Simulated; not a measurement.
# Al2Ru: a stacking-fault curve, part 2 of 2

Aim: for Al2Ru, slide the crystal rigidly across a (0 0 1) plane.

DFT PBEsol, scalar-relativistic, plane waves, PAW. Earlier steps stand in the parts before.

### 6 Point f = 0.083

Contents of input.yaml:

```yaml
crystal:
  lattice:
    - [-3.121357764, 0.0, 0.0]
    - [0.0, -3.121357764, 0.0]
    - [-0.2600091017, 0.2600091017, 16.8462082954]
  atoms:
    - { symbol: Al, position: [0.4692383062, 0.5307616938, 0.3692880412] }
    - { symbol: Al, position: [0.9900633062, 1.0099366938, 0.1192880412] }
    - { symbol: Al, position: [0.4275883062, 0.5724116938, 0.8692880412] }
    - { symbol: Al, position: [0.9484133062, 1.0515866938, 0.6192880412] }
    - { symbol: Al, position: [-0.0799856562, 0.0799856562, 0.9602119588] }
    - { symbol: Al, position: [0.4408393438, 0.5591606562, 0.7102119588] }
    - { symbol: Al, position: [-0.0383356562, 0.0383356562, 0.4602119588] }
    - { symbol: Al, position: [0.4824893438, 0.5175106562, 0.2102119588] }
    - { symbol: Ru, position: [-0.024136175, 0.024136175, 0.28975] }
    - { symbol: Ru, position: [0.496688825, 0.503311175, 0.03975] }
    - { symbol: Ru, position: [-0.065786175, 0.065786175, 0.78975] }
    - { symbol: Ru, position: [0.455038825, 0.544961175, 0.53975] }
basis:
  ecutwfc: 420
kpoints:
  mp_grid: { grid: [15, 15, 3] }
hamiltonian:
  xc: pbesol
scf:
  occupations: { method: gaussian, width: 0.15 }
output:
  forces: true
  stress: true
  eigenvalues: true
```

The run is started by

```console
> dft run input.yaml --threads 2 --pin off --max-ram 5120MiB --backend cpu --events-out ev --progress --plain --runs-dir out
```

Log:

```text
Warning: RAYON_NUM_THREADS=2 ignored (pool sized by the plan → 2); use --threads N
Engine: dft, x86_64-unknown-linux-gnu
Pseudopotentials: kind: paw
Pseudopotential: Al, paw, valence charge 3, recommended cutoff 420 eV (normal), Al.paw
Pseudopotential: Ru, paw, valence charge 16, recommended cutoff 420 eV (normal), Ru.paw
Functional definition: PBEsol
  exchange = pbesol_x
  correlation = pbesol_c
Crystal: 12 atoms, lattice volume = 164.130 Å³
Basis set: ecut = 420 eV, 3229 PW (Γ), exchange–correlation on 48×48×240 points (8 copies of the dense FFT grid, shifted against one another)
Bands: 56, of which v1, the nominal top of the filled ones, is band 44 counted from 1 (43 counted from 0)
Symmetry: 2 space group operations
Space group: Cm (ITA 8), of the structure as read, at distance tolerance 5.5e-5 Å
k-points: 184 of 675 (time reversal used)
Non-local potential: Al, projectors of the file, l = 0: 2, l = 1: 2, l = 2: 1
Non-local potential: Ru, projectors of the file, l = 0: 3, l = 1: 2, l = 2: 2, l = 3: 1
PAW form: soft (Blöchl's): semilocal exchange-correlation on the pseudo side does not see the compensation charge
PAW frozen core: Al, regenerated for the run's functional, and the local potential with it (the file was generated under x = pbe(κ = 0.804, μ = 0.2195149727645171), c = pbe(β = 0.06672455060314922))
PAW frozen core: Ru, regenerated for the run's functional, and the local potential with it (the file was generated under x = pbe(κ = 0.804, μ = 0.2195149727645171), c = pbe(β = 0.06672455060314922))
PAW one-centre angular grid: Al, 110 points (default); XC on 64 Gauss nodes
PAW one-centre angular grid: Ru, 590 points (default); XC on 64 Gauss nodes
Initial density: superposition of atomic densities (neutral atoms: chi_scale 0, normalization atom), corrected by the library's trained network
Initial wavefunctions: pseudopotential atomic-orbital guess
Functional: x = pbesol(κ = 0.804, μ = 0.12345679012345678), c = pbesol(β = 0.046)
SCF iter   1: F=—  HF=-27469.922194 eV  |F-HF|=—  |Δ(HF+E_count)|=         —  Δρ=8.33e-3  dr2=1.46e-1  ethr=1.77e-3  ⟨swp⟩=7.1  Hψ=41024  notcnv=0
preconditioner: auto → Kerker (q_TF=auto, 2.459 Å⁻¹)  [metal: Δε(μ)=0.027 eV  Ē_g=6.616 eV  σ=0.150 eV  W_gap=0.10  n_scr=40 (ndim 8)  ℏωp=21.7 eV  f_vac=0.000  D(μ)=0.74/eV (n_scr^D=4)]
SCF iter   2: F=—  HF=-27469.900732 eV  |F-HF|=—  |Δ(HF+E_count)|=   2.15e-2  Δρ=3.57e-3  dr2=2.88e-2  ethr=1.66e-4  ⟨swp⟩=1.0  Hψ=11960  notcnv=0
SCF iter   3: F=—  HF=-27469.895546 eV  |F-HF|=—  |Δ(HF+E_count)|=   5.19e-3  Δρ=7.34e-4  dr2=1.31e-3  ethr=3.27e-5  ⟨swp⟩=2.0  Hψ=12542  notcnv=0
SCF iter   4: F=—  HF=-27469.895260 eV  |F-HF|=—  |Δ(HF+E_count)|=   2.85e-4  Δρ=1.50e-4  dr2=1.64e-4  ethr=1.49e-6  ⟨swp⟩=2.2  Hψ=14903  notcnv=0
SCF iter   5: F=—  HF=-27469.895246 eV  |F-HF|=—  |Δ(HF+E_count)|=   1.45e-5  Δρ=4.26e-5  dr2=5.10e-5  ethr=1.87e-7  ⟨swp⟩=2.0  Hψ=14205  notcnv=0
SCF iter   6: F=—  HF=-27469.895320 eV  |F-HF|=—  |Δ(HF+E_count)|=   7.41e-5  Δρ=1.78e-5  dr2=1.38e-5  ethr=5.79e-8  ⟨swp⟩=1.0  Hψ=9625  notcnv=0
SCF iter   7: F=—  HF=-27469.895319 eV  |F-HF|=—  |Δ(HF+E_count)|=   9.39e-7  Δρ=8.68e-6  dr2=8.58e-7  ethr=1.57e-8  ⟨swp⟩=1.7  Hψ=9948  notcnv=0
SCF iter   8: F=—  HF=-27469.895319 eV  |F-HF|=—  |Δ(HF+E_count)|=   6.03e-8  Δρ=3.83e-6  dr2=1.08e-7  ethr=9.75e-10  ⟨swp⟩=1.8  Hψ=11539  notcnv=0
SCF iter   9: F=-27469.895319 eV  HF=-27469.895319 eV  |F-HF|=2.08e-8  |Δ(HF+E_count)|=   1.13e-8  Δρ=1.08e-6  dr2=2.16e-8  ethr=1.14e-10  ⟨swp⟩=8.9  Hψ=36457  notcnv=0
SCF 1 converged in 9 iterations: F = -27469.895319 eV  dr2 = 2.16e-8
SCF converged after 9 iterations
Free energy (F): -27469.895319 eV
Harris-Foulkes:  -27469.895319 eV  (|F-HF|=2.08e-8)
Internal energy: -27469.883285 eV  (E = F + TS)
E sigma→0 (E₀):  -27469.889302 eV
Entropy (-TS):   -0.012034 eV (-1.003 meV/atom)
Fermi energy:    14.029845 eV
--- Per-component energies (eV) ---
  E_band       = -580.498142
  E_kinetic    = 2268.441361
  E_local      = -8578.574517  (includes V_loc(G=0)·N_el)
  E_nonlocal   = 1464.884972
  E_hartree    = 3195.786081
  E_xc         = -1084.941283
  E_vxc        = -1203.295616  (∫ρ·V_xc dr)
  E_paw        = -17239.835051  (= ΣΔE_a)
  E_vpaw       = -923.524875  (= ΣTr[D̂ρ^β])
  E_aug_tail   = -0.000774  (compensation charges beyond the density's cutoff)
  E_ewald      = -7496.810370
  E_core_change = 1.166296  (= ΣΔE_core)
  E_smearing   = -0.012034  (= −TS)
  E_closure    = -0.000000  (closes the sum)
  Σ components = -27469.895319   (vs F -27469.895319, Δ=0.00e0)
--- Forces (eV/Å), atoms counted from 1 ---
  atom   1  Al    -0.00160061     0.00160061    -0.00654320
  atom   2  Al     0.07739425    -0.07739425    -0.09243366
  atom   3  Al    -0.14678461     0.14678461    -0.02383180
  atom   4  Al     0.00583430    -0.00583430    -0.00534903
  atom   5  Al    -1.34504000     1.34504000    -0.86669127
  atom   6  Al    -0.01348311     0.01348311     0.00009420
  atom   7  Al     0.00154992    -0.00154992     0.00455231
  atom   8  Al    -0.01228379     0.01228379     0.01631746
  atom   9  Ru    -0.00343463     0.00343463     0.00777555
  atom  10  Ru     1.61863060    -1.61863060     0.97809889
  atom  11  Ru    -0.19013797     0.19013797    -0.01061022
  atom  12  Ru     0.00935661    -0.00935661    -0.00138243
  max |Σ_I F_I| component: 3.19e-6 eV/Å
--- Stress (GPa, compression-positive) ---
        0.972988      -1.052923       2.981204
       -1.052923       0.972988      -2.981204
        2.981204      -2.981204       1.158346
  P = ⅓ Tr σ = 1.0348 GPa (10.348 kbar)
--- Band table (eV; the first three rows and the last of 184) ---
  k-point 0: bands = ["-58.4701", "-58.4682", "-58.4663", "-58.4318", "-28.5379", "-28.5154", "-28.5153", "-28.5135", "-28.5134", "-28.5125", "-28.5121", "-28.4648", "-28.4408", "-28.4387", "-28.4371", "-28.3925", "3.1235", "3.6746", "3.6900", "4.9693", "5.6133", "7.4154", "7.4355", "8.6095", "10.0229", "10.0934", "10.1200", "10.1916", "11.4008", "11.6499", "11.6940", "11.9872", "12.0546", "12.1012", "12.1987", "12.2418", "12.2479", "12.2620", "12.4490", "12.4822", "13.0825", "13.0927", "13.1009", "13.1496", "16.4357", "17.2050", "17.2224", "18.0378", "18.0400", "18.0700", "18.1329", "18.2457", "18.3651", "18.7076", "19.3367", "19.3599"]
  k-point 1: bands = ["-58.4701", "-58.4682", "-58.4663", "-58.4318", "-28.5379", "-28.5154", "-28.5154", "-28.5135", "-28.5134", "-28.5125", "-28.5121", "-28.4648", "-28.4408", "-28.4387", "-28.4371", "-28.3925", "3.1865", "3.3749", "4.0984", "4.5957", "6.0525", "6.7364", "8.0308", "8.4555", "10.0297", "10.0700", "10.1451", "10.1830", "11.4309", "11.5300", "11.8373", "11.9768", "12.0782", "12.0783", "12.1264", "12.1513", "12.3173", "12.3616", "12.4238", "12.4492", "13.0828", "13.0921", "13.1012", "13.1495", "16.6705", "17.2380", "17.3105", "17.4080", "17.6220", "17.6817", "18.5980", "18.7366", "18.8513", "18.9864", "19.1802", "19.4431"]
  k-point 2: bands = ["-58.4697", "-58.4678", "-58.4659", "-58.4314", "-28.5399", "-28.5212", "-28.5193", "-28.5181", "-28.5149", "-28.5129", "-28.5118", "-28.4674", "-28.4402", "-28.4381", "-28.4366", "-28.3927", "3.1968", "3.7424", "3.7630", "5.0212", "5.6949", "7.4695", "7.5009", "8.6732", "10.0419", "10.1167", "10.1432", "10.2227", "11.3939", "11.5113", "11.5923", "11.6218", "12.0408", "12.1710", "12.2328", "12.2571", "12.2744", "12.3994", "12.4720", "12.5599", "12.9890", "12.9970", "13.0017", "13.0634", "16.4052", "16.7094", "17.3304", "17.4110", "17.5190", "18.1455", "18.1790", "18.2788", "18.3381", "18.4081", "19.6117", "19.6966"]
  k-point 183: bands = ["-58.4529", "-58.4510", "-58.4491", "-58.4145", "-28.6358", "-28.6319", "-28.6318", "-28.6300", "-28.6298", "-28.6290", "-28.6283", "-28.5820", "-28.4143", "-28.4126", "-28.4114", "-28.3856", "7.5035", "7.5233", "7.5399", "7.6045", "8.9071", "9.0400", "9.0449", "9.1859", "9.5317", "9.7253", "9.8833", "10.1383", "10.6983", "10.7580", "10.8377", "10.8736", "11.1229", "11.3316", "11.7199", "11.7392", "12.6966", "12.8470", "12.8997", "12.9989", "13.2909", "13.3550", "13.4169", "13.5948", "14.2896", "14.2997", "14.3897", "14.5016", "15.4830", "15.5148", "15.7279", "15.8418", "16.3424", "16.3972", "16.7544", "16.9334"]
```

Run time: 53 s. Hardware: 2 threads of Intel Xeon Platinum 8488C (Sapphire Rapids), shared host; peak memory 1.3 GiB.

### 7 At f = 0.250

Contents of input.yaml:

```yaml
crystal:
  lattice:
    - [-3.121357764, 0.0, 0.0]
    - [0.0, -3.121357764, 0.0]
    - [-0.780339441, 0.780339441, 16.8462082954]
  atoms:
    - { symbol: Al, position: [0.4076779897, 0.5923220103, 0.3692880412] }
    - { symbol: Al, position: [0.9701779897, 1.0298220103, 0.1192880412] }
    - { symbol: Al, position: [0.2826779897, 0.7173220103, 0.8692880412] }
    - { symbol: Al, position: [0.8451779897, 1.1548220103, 0.6192880412] }
    - { symbol: Al, position: [-0.2400529897, 0.2400529897, 0.9602119588] }
    - { symbol: Al, position: [0.3224470103, 0.6775529897, 0.7102119588] }
    - { symbol: Al, position: [-0.1150529897, 0.1150529897, 0.4602119588] }
    - { symbol: Al, position: [0.4474470103, 0.5525529897, 0.2102119588] }
    - { symbol: Ru, position: [-0.0724375, 0.0724375, 0.28975] }
    - { symbol: Ru, position: [0.4900625, 0.5099375, 0.03975] }
    - { symbol: Ru, position: [-0.1974375, 0.1974375, 0.78975] }
    - { symbol: Ru, position: [0.3650625, 0.6349375, 0.53975] }
basis:
  ecutwfc: 420
kpoints:
  mp_grid: { grid: [15, 15, 3] }
hamiltonian:
  xc: pbesol
scf:
  occupations: { method: gaussian, width: 0.15 }
output:
  forces: true
  stress: true
  eigenvalues: true
```

The run is started by

```console
> dft run input.yaml --threads 2 --pin off --max-ram 5120MiB --backend cpu --events-out ev --progress --plain --runs-dir out
```

Log:

```text
Warning: RAYON_NUM_THREADS=2 ignored (pool sized by the plan → 2); use --threads N
[... 7 set-up lines as earlier in the session ...]
Crystal: 12 atoms, lattice volume = 164.130 Å³
Basis set: ecut = 420 eV, 3225 PW (Γ), exchange–correlation on 48×48×240 points (8 copies of the dense FFT grid, shifted against one another)
Bands: 56, of which v1, the nominal top of the filled ones, is band 44 counted from 1 (43 counted from 0)
[... 2 set-up lines as earlier in the session ...]
k-points: 184 of 675 (time reversal used)
[... 10 set-up lines as earlier in the session ...]
SCF iter   1: F=—  HF=-27464.383882 eV  |F-HF|=—  |Δ(HF+E_count)|=         —  Δρ=7.62e-3  dr2=3.40e-1  ethr=1.77e-3  ⟨swp⟩=7.8  Hψ=42896  notcnv=0
preconditioner: auto → Kerker (q_TF=auto, 2.459 Å⁻¹)  [metal: Δε(μ)=0.006 eV  Ē_g=6.578 eV  σ=0.150 eV  W_gap=0.02  n_scr=44 (ndim 8)  ℏωp=21.7 eV  f_vac=0.000  D(μ)=3.09/eV (n_scr^D=8)]
SCF iter   2: F=—  HF=-27464.363991 eV  |F-HF|=—  |Δ(HF+E_count)|=   1.99e-2  Δρ=3.83e-3  dr2=1.83e-1  ethr=3.86e-4  ⟨swp⟩=1.0  Hψ=11960  notcnv=0
SCF iter   3: F=—  HF=-27464.352489 eV  |F-HF|=—  |Δ(HF+E_count)|=   1.15e-2  Δρ=8.80e-4  dr2=3.57e-2  ethr=2.08e-4  ⟨swp⟩=1.0  Hψ=9651  notcnv=0
SCF iter   4: F=—  HF=-27464.350831 eV  |F-HF|=—  |Δ(HF+E_count)|=   1.66e-3  Δρ=4.31e-4  dr2=3.88e-3  ethr=4.06e-5  ⟨swp⟩=1.0  Hψ=9651  notcnv=0
SCF iter   5: F=—  HF=-27464.350641 eV  |F-HF|=—  |Δ(HF+E_count)|=   1.90e-4  Δρ=1.67e-4  dr2=4.42e-4  ethr=4.41e-6  ⟨swp⟩=1.0  Hψ=9656  notcnv=0
SCF iter   6: F=—  HF=-27464.350606 eV  |F-HF|=—  |Δ(HF+E_count)|=   3.42e-5  Δρ=5.91e-5  dr2=1.79e-5  ethr=5.03e-7  ⟨swp⟩=1.4  Hψ=9793  notcnv=0
SCF iter   7: F=—  HF=-27464.350651 eV  |F-HF|=—  |Δ(HF+E_count)|=   4.50e-5  Δρ=1.93e-5  dr2=1.82e-6  ethr=2.03e-8  ⟨swp⟩=2.4  Hψ=17994  notcnv=0
SCF iter   8: F=—  HF=-27464.350651 eV  |F-HF|=—  |Δ(HF+E_count)|=   2.64e-7  Δρ=6.14e-6  dr2=4.47e-7  ethr=2.07e-9  ⟨swp⟩=2.5  Hψ=17341  notcnv=0
SCF iter   9: F=—  HF=-27464.350651 eV  |F-HF|=—  |Δ(HF+E_count)|=   3.94e-8  Δρ=2.38e-6  dr2=1.01e-7  ethr=5.07e-10  ⟨swp⟩=1.1  Hψ=9768  notcnv=0
SCF iter  10: F=-27464.350651 eV  HF=-27464.350651 eV  |F-HF|=1.72e-8  |Δ(HF+E_count)|=   6.41e-9  Δρ=8.48e-7  dr2=1.76e-8  ethr=1.14e-10  ⟨swp⟩=9.5  Hψ=36853  notcnv=0
SCF 1 converged in 10 iterations: F = -27464.350651 eV  dr2 = 1.76e-8
SCF converged after 10 iterations
Free energy (F): -27464.350651 eV
Harris-Foulkes:  -27464.350651 eV  (|F-HF|=1.72e-8)
Internal energy: -27464.314402 eV  (E = F + TS)
E sigma→0 (E₀):  -27464.332526 eV
Entropy (-TS):   -0.036249 eV (-3.021 meV/atom)
Fermi energy:    14.056316 eV
--- Per-component energies (eV) ---
  E_band       = -579.311923
  E_kinetic    = 2280.370795
  E_local      = -8658.787911  (includes V_loc(G=0)·N_el)
  E_nonlocal   = 1473.493839
  E_hartree    = 3229.800662
  E_xc         = -1086.671140
  E_vxc        = -1205.341297  (∫ρ·V_xc dr)
  E_paw        = -17243.796430  (= ΣΔE_a)
  E_vpaw       = -928.648069  (= ΣTr[D̂ρ^β])
  E_aug_tail   = -0.000781  (compensation charges beyond the density's cutoff)
  E_ewald      = -7459.889734
  E_core_change = 1.166296  (= ΣΔE_core)
  E_smearing   = -0.036249  (= −TS)
  E_closure    = -0.000000  (closes the sum)
  Σ components = -27464.350651   (vs F -27464.350651, Δ=0.00e0)
--- Forces (eV/Å), atoms counted from 1 ---
  atom   1  Al    -0.00563377     0.00563377    -0.02505827
  atom   2  Al     0.21530768    -0.21530768    -0.69641251
  atom   3  Al    -0.30322480     0.30322480    -0.21894861
  atom   4  Al     0.01976632    -0.01976632    -0.02836623
  atom   5  Al    -9.82924625     9.82924625   -15.35324148
  atom   6  Al    -0.04053745     0.04053745    -0.03262977
  atom   7  Al     0.00324869    -0.00324869     0.01774864
  atom   8  Al    -0.09008496     0.09008496     0.15073073
  atom   9  Ru    -0.05598753     0.05598753     0.03268458
  atom  10  Ru    10.42040359   -10.42040359    16.20414461
  atom  11  Ru    -0.36600401     0.36600401    -0.03635458
  atom  12  Ru     0.03199375    -0.03199375    -0.01429465
  max |Σ_I F_I| component: 2.46e-6 eV/Å
--- Stress (GPa, compression-positive) ---
        6.939347      -6.741826      14.887118
       -6.741826       6.939347     -14.887118
       14.887118     -14.887118      20.564216
  P = ⅓ Tr σ = 11.4810 GPa (114.810 kbar)
--- Band table (eV; the first three rows and the last of 184) ---
  k-point 0: bands = ["-58.4739", "-58.4661", "-58.4514", "-58.1578", "-28.7338", "-28.5177", "-28.5176", "-28.5093", "-28.5088", "-28.4995", "-28.4990", "-28.4515", "-28.4471", "-28.4374", "-28.1040", "-28.1008", "3.1239", "3.6234", "3.7663", "4.9294", "5.7323", "7.3937", "7.5692", "8.6123", "9.8925", "10.0534", "10.1074", "10.1705", "11.1378", "11.5294", "11.6947", "11.8309", "12.0269", "12.0871", "12.1195", "12.1516", "12.2450", "12.2518", "12.3983", "12.4073", "13.0745", "13.0853", "13.0956", "13.4465", "16.2600", "17.2802", "17.3169", "17.7002", "17.7698", "18.0766", "18.2970", "18.3436", "18.7694", "18.7956", "19.1959", "19.2857"]
  k-point 1: bands = ["-58.4739", "-58.4661", "-58.4514", "-58.1578", "-28.7338", "-28.5177", "-28.5176", "-28.5093", "-28.5088", "-28.4995", "-28.4990", "-28.4515", "-28.4471", "-28.4374", "-28.1040", "-28.1008", "3.1798", "3.3906", "4.1058", "4.6035", "6.1198", "6.8125", "8.0631", "8.4774", "9.8927", "10.0512", "10.1109", "10.1691", "11.1409", "11.4858", "11.7544", "11.8654", "12.0317", "12.0747", "12.0990", "12.1089", "12.2394", "12.2605", "12.4002", "12.4044", "13.0745", "13.0853", "13.0956", "13.4469", "16.4995", "17.1956", "17.2799", "17.3729", "17.6986", "17.8768", "18.3521", "18.6412", "18.8069", "19.0263", "19.1822", "19.4631"]
  k-point 2: bands = ["-58.4735", "-58.4657", "-58.4510", "-58.1574", "-28.7345", "-28.5234", "-28.5171", "-28.5149", "-28.5086", "-28.5050", "-28.4987", "-28.4509", "-28.4465", "-28.4369", "-28.1079", "-28.1011", "3.1972", "3.6916", "3.8381", "4.9803", "5.8146", "7.4469", "7.6366", "8.6740", "9.9184", "10.0735", "10.1304", "10.1999", "11.1214", "11.4653", "11.5360", "11.5935", "11.8912", "12.0834", "12.1294", "12.2225", "12.2678", "12.3443", "12.4125", "12.5830", "12.9796", "12.9884", "12.9965", "13.3754", "16.2219", "16.7772", "17.1698", "17.4172", "17.6690", "17.8717", "18.1342", "18.2935", "18.3597", "18.7636", "19.4527", "19.5730"]
  k-point 183: bands = ["-58.4566", "-58.4489", "-58.4340", "-58.1408", "-28.7686", "-28.6342", "-28.6342", "-28.6259", "-28.6254", "-28.6165", "-28.6142", "-28.4251", "-28.4209", "-28.4130", "-28.2240", "-28.1587", "7.4573", "7.4970", "7.5190", "8.1251", "8.9292", "8.9682", "9.0536", "9.1397", "9.5618", "9.6548", "9.7502", "10.1077", "10.5052", "10.6707", "10.8123", "10.8951", "11.0447", "11.2816", "11.7195", "11.8086", "12.4774", "12.7963", "12.8644", "12.9633", "13.2892", "13.3448", "13.4007", "14.1526", "14.2777", "14.2967", "14.4224", "14.5135", "14.9694", "15.5469", "15.6583", "15.8799", "16.0864", "16.2926", "16.6362", "16.9342"]
```

It took 53 s on 2 threads of Intel Xeon Platinum 8488C (Sapphire Rapids), shared host; peak memory 1.3 GiB.

### 8 Results of the scan

The scan, with free energies counted from the undisturbed cell:

```tsv
f	γ (mJ/m²)	shear traction (GPa)
0.000	0	0.0
0.083	660	39.1
0.167	3332	114.7
0.250	9778	244.0
0.333	21505	387.8
```

Not run, since symmetry makes them alike: 0.667 repeats 0.333, 0.833 repeats 0.167, 0.750 repeats 0.250, 0.917 repeats 0.083. Energy, pressure and gap are the same there.

### 9 Results

What follows sums up all 2 parts.

| quantity | value |
| --- | --- |
| highest fault energy sampled | 21505 mJ/m² at f = 0.333 |
| largest shear traction sampled | 387.8 GPa |

Of the points run, the one at f = 0.333 is highest, 21505 mJ/m². The values are for rigid blocks: relaxation normal to the plane would bring them down. Where forces pass 15 eV/Å atoms stand far too close, the PAW spheres overlap strongly and those numbers are rough.
